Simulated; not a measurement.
# CHGeP+ (doublet): correlated methods under varied settings

Aim: run CHGeP+ (doublet) at one geometry under a spread of methods and options, and see what each costs and gives.

The runs use an electronic-structure code, Gaussian basis; the settings change from run to run.

27 further runs of the same task are left out: 10 that didn't finish, 17 set aside as unsound or not needed.

## 1. What is computed

The geometry is a PBE0/def2-TZVP stationary point (not a proven minimum) of the parent state, kept for this charge and spin. No spin-orbit coupling is included. The filled d shell of Ge may be among the frozen orbitals whatever the setting's name suggests; the logs give the count.

4 atoms, charge 1, spin multiplicity 2.

Atoms are counted from 1 here; the program's logs count them from 0.

Bond lengths: Ge1–C2 1.826 Å, Ge1–H4 1.542 Å, C2–P3 1.569 Å. Angles: C2–Ge1–H4 121.3°, Ge1–C2–P3 172.7°.

As a file:

```xyz
4
charge 1, multiplicity 2
Ge   -0.00001   -0.36248    1.07772
C     0.00005   -0.22345   -0.74326
P    -0.00001   -0.30474   -2.31029
H    -0.00003    0.89067    1.97583
```

## 2. CCSD on ROHF/cc-pVDZ

Input file in.yaml:

```yaml
crystal:
  periodic: [false, false, false]
  atoms:
    - {symbol: Ge, position_ang: [-0.000006, -0.362480, 1.077720]}
    - {symbol: C, position_ang: [0.000045, -0.223453, -0.743263]}
    - {symbol: P, position_ang: [-0.000013, -0.304738, -2.310287]}
    - {symbol: H, position_ang: [-0.000027, 0.890671, 1.975829]}
basis:
  gaussian: {orbitals: cc-pVDZ}
total_charge: 1
magnetization: {spin_polarized: false, initial_magnetization: 1}
correlation: {method: ccsd, electrons: valence}
```

The run is started by

```bash
$ dft run in.yaml --threads 1 --pin off --events-out ev --progress --plain --max-ram 2393MiB
```

Standard output, cut to the lines that bear on the results:

```text
Functional definition: HF
  name "HF"
  cite "Fock, Z. Phys. 61, 126 (1930) doi:10.1007/BF01340294"
  parent pbe
[...]
696 factors; integrals over basis functions are off by at most 1.2e-3 eV
[...]
mean field -66781.02293761 eV, -2454.1573271540 hartree, gradient 2.0e-6 eV, S^2 0.750000; 5 other end points of the search recorded, 0 dependent functions left out
[...]
determinant -66781.02293761 eV, -2454.1573271540 hartree, with singles and doubles -66790.22945343 eV, -2454.4956603701 hartree
determinant -66778.73969236 eV, -2454.0734194388 hartree, with singles and doubles -66787.62623077 eV, -2454.3999937018 hartree
determinant -66778.71725334 eV, -2454.0725948200 hartree, with singles and doubles -66788.38984311 eV, -2454.4280559377 hartree
15 core orbitals not correlated: weight in the atoms' cores, before any rotation towards them, 1.000 or more for the frozen orbitals, at most 0.000 for the correlated occupied ones
reference -66781.02293761 eV, -2454.1573271540 hartree; 12, 11 occupied and 37, 38 virtual orbitals, 696 factors
second order -8.54305430 eV of doubles, -0.04133487 eV of singles
cycle   1  -9.20574327 eV  change    7.7e-4 eV  update   2.8e-3
[...]
cycle   8  -9.20719542 eV  change    1.2e-5 eV  update   1.3e-5
Total energy: -66790.23013303 eV, -2454.4956853448 hartree
```

Wall time 28 s (1 thread of Arm Neoverse N1, shared host).

From the report: correlation -9.2072 eV; T1 0.021; largest double amplitude 0.07.

## 3. CISD/6-31G*

Edit in.yaml of step 2 so:

```diff
@@ -8,5 +8,7 @@
 basis:
-  gaussian: {orbitals: cc-pVDZ}
+  gaussian: {orbitals: "6-31G*"}
 total_charge: 1
 magnetization: {spin_polarized: false, initial_magnetization: 1}
-correlation: {method: ccsd, electrons: valence}
+correlation: {active_space: {ras: {orbitals: [6, 1, 44], electrons: 13, max_holes: 2, max_particles: 2}, fixed_orbitals: true}}
+accuracy: high
+output: {forces: true}
```

Same command.

Standard output, cut to the lines that bear on the results:

```text
Functional definition: HF
  name "HF"
  cite "Fock, Z. Phys. 61, 126 (1930) doi:10.1007/BF01340294"
  parent pbe
[...]
1283 factors; integrals over basis functions are off by at most 4.8e-9 eV
[...]
mean field -66773.49251618 eV, -2453.8805892708 hartree, gradient 1.3e-8 eV, S^2 0.750000; 2 other end points of the search recorded, 0 dependent functions left out
reference -66773.49251618 eV, -2453.8805892708 hartree; 27, 26 occupied and 44, 45 virtual orbitals, 1283 factors
state -66781.00959377 eV, -2454.1568367770 hartree
[...]
Total energy: -66781.00959377 eV, -2454.1568367770 hartree
Atom 0 at    -0.000006    -0.362480     1.077720 Å, force     0.000023    -0.178314     0.121182 eV/Å
Atom 1 at     0.000045    -0.223453    -0.743263 Å, force    -0.000093    -0.090372    -1.187095 eV/Å
Atom 2 at    -0.000013    -0.304738    -2.310287 Å, force     0.000070     0.086439     0.949738 eV/Å
Atom 3 at    -0.000027     0.890671     1.975829 Å, force    -0.000000     0.182247     0.116175 eV/Å
Dipole moment:    -0.000020     0.020078     0.148600 e Å
```

It took 48 s on 1 thread of Arm Neoverse N1, shared host; peak memory 0.45 GiB.

From the report: 181,551 determinants.

## 4. MP2 on ROHF/cc-pVDZ

Input file in.yaml:

```yaml
crystal:
  periodic: [false, false, false]
  atoms:
    - {symbol: Ge, position_ang: [-0.000006, -0.362480, 1.077720]}
    - {symbol: C, position_ang: [0.000045, -0.223453, -0.743263]}
    - {symbol: P, position_ang: [-0.000013, -0.304738, -2.310287]}
    - {symbol: H, position_ang: [-0.000027, 0.890671, 1.975829]}
basis:
  gaussian: {orbitals: cc-pVDZ}
total_charge: 1
magnetization: {spin_polarized: false, initial_magnetization: 1}
correlation: {method: mp2, electrons: valence}
```

The command is unchanged.

Standard output, cut to the lines that bear on the results:

```text
Functional definition: HF
  name "HF"
  cite "Fock, Z. Phys. 61, 126 (1930) doi:10.1007/BF01340294"
  parent pbe
[...]
696 factors; integrals over basis functions are off by at most 1.2e-3 eV
[...]
mean field -66781.02293761 eV, -2454.1573271540 hartree, gradient 2.0e-6 eV, S^2 0.750000; 3 other end points of the search recorded, 0 dependent functions left out
[...]
15 core orbitals not correlated: weight in the atoms' cores, before any rotation towards them, 1.000 or more for the frozen orbitals, at most 0.000 for the correlated occupied ones
reference -66781.02293761 eV, -2454.1573271540 hartree; 12, 11 occupied and 37, 38 virtual orbitals, 696 factors
second order -8.54305430 eV of doubles, -0.04133487 eV of singles
Total energy: -66789.60732678 eV, -2454.4727976373 hartree
```

Run time: 14 s. Hardware: 1 thread of Arm Neoverse N1, shared host.

## 5. CISD/cc-pVDZ

Edit in.yaml of step 4 so:

```diff
@@ -11,2 +11,3 @@
 magnetization: {spin_polarized: false, initial_magnetization: 1}
-correlation: {method: mp2, electrons: valence}
+correlation: {active_space: {ras: {orbitals: [11, 1, 37], electrons: 23, max_holes: 2, max_particles: 2}, fixed_orbitals: true}}
+accuracy: high
```

Launched as before.

Standard output:

```text
Functional definition: HF
  name "HF"
  cite "Fock, Z. Phys. 61, 126 (1930) doi:10.1007/BF01340294"
  parent pbe
  exchange = exact_x
  correlation = 0
1300 factors; integrals over basis functions are off by at most 4.4e-9 eV
mean field evaluation 1: about -66775.7774 eV, gradient 4.0e1 eV
mean field evaluation 2: about -66775.7931 eV, gradient 4.0e1 eV
mean field evaluation 4: about -66780.8225 eV, gradient 3.8e0 eV
mean field evaluation 8: about -66781.0225 eV, gradient 1.5e-1 eV
mean field evaluation 16: about -66781.0231 eV, gradient 2.8e-8 eV
mean field evaluation 32: about -66779.7758 eV, gradient 4.7e0 eV
mean field -66781.02307534 eV, -2454.1573322156 hartree, gradient 3.0e-8 eV, S^2 0.750000; 3 other end points of the search recorded, 0 dependent functions left out
reference -66781.02307534 eV, -2454.1573322156 hartree; 27, 26 occupied and 37, 38 virtual orbitals, 1300 factors
state -66789.15003637 eV, -2454.4559925248 hartree
Total energy: -66789.15003637 eV, -2454.4559925248 hartree
```

Wall time 2.3 min (1 thread of Arm Neoverse N1, shared host); peak memory 0.31 GiB.

From the report: 424,957 determinants.

## 6. MP2 on ROHF/cc-pVDZ

Edit in.yaml of step 5 so:

```diff
@@ -11,3 +11,3 @@
 magnetization: {spin_polarized: false, initial_magnetization: 1}
-correlation: {active_space: {ras: {orbitals: [11, 1, 37], electrons: 23, max_holes: 2, max_particles: 2}, fixed_orbitals: true}}
-accuracy: high
+correlation: {method: mp2, electrons: outside_noble_gas}
+output: {forces: true}
```

The command is unchanged.

Standard output, cut to the lines that bear on the results:

```text
Functional definition: HF
  name "HF"
  cite "Fock, Z. Phys. 61, 126 (1930) doi:10.1007/BF01340294"
  parent pbe
[...]
696 factors; integrals over basis functions are off by at most 1.2e-3 eV
[...]
mean field -66781.02293761 eV, -2454.1573271540 hartree, gradient 2.0e-6 eV, S^2 0.750000; 3 other end points of the search recorded, 0 dependent functions left out
[...]
20 core orbitals not correlated: weight in the atoms' cores, before any rotation towards them, 0.999 or more for the frozen orbitals, at most 0.000 for the correlated occupied ones
reference -66781.02293761 eV, -2454.1573271540 hartree; 7, 6 occupied and 37, 38 virtual orbitals, 696 factors
second order -8.05036942 eV of doubles, -0.03758594 eV of singles
[...]
Total energy: -66789.11089296 eV, -2454.4545540311 hartree
Atom 0 at    -0.000006    -0.362480     1.077720 Å, force     0.000001    -0.121108     0.651874 eV/Å
Atom 1 at     0.000045    -0.223453    -0.743263 Å, force     0.000022     0.100815     0.713721 eV/Å
Atom 2 at    -0.000013    -0.304738    -2.310287 Å, force    -0.000025    -0.059319    -1.422912 eV/Å
Atom 3 at    -0.000027     0.890671     1.975829 Å, force     0.000002     0.079613     0.057317 eV/Å
Dipole moment:    -0.000017     0.007351     0.165081 e Å
```

Wall time 17 s (1 thread of Arm Neoverse N1, shared host).

## 7. All runs side by side

```csv
level,correlated,functions,energy (eV),time
CCSD on ROHF/cc-pVDZ,valence,64,-66790.2301,28 s
CISD/6-31G*,outside noble gas,71,-66781.0096,48 s
MP2 on ROHF/cc-pVDZ,valence,64,-66789.6073,14 s
CISD/cc-pVDZ,valence,64,-66789.1500,2.3 min
MP2 on ROHF/cc-pVDZ,outside noble gas,64,-66789.1109,17 s
```

## 8. Outcome

| quantity | value |
| --- | --- |
| runs | 5 |
| quickest | MP2 on ROHF/cc-pVDZ, 14 s |
| slowest | CISD/cc-pVDZ, 2.3 min |

**Reading.** Total energies in different bases, with other cores or another treatment of relativity can't be set against each other. CISD/cc-pVDZ took 10 times as long as MP2 on ROHF/cc-pVDZ; the jobs differ in more than the method.
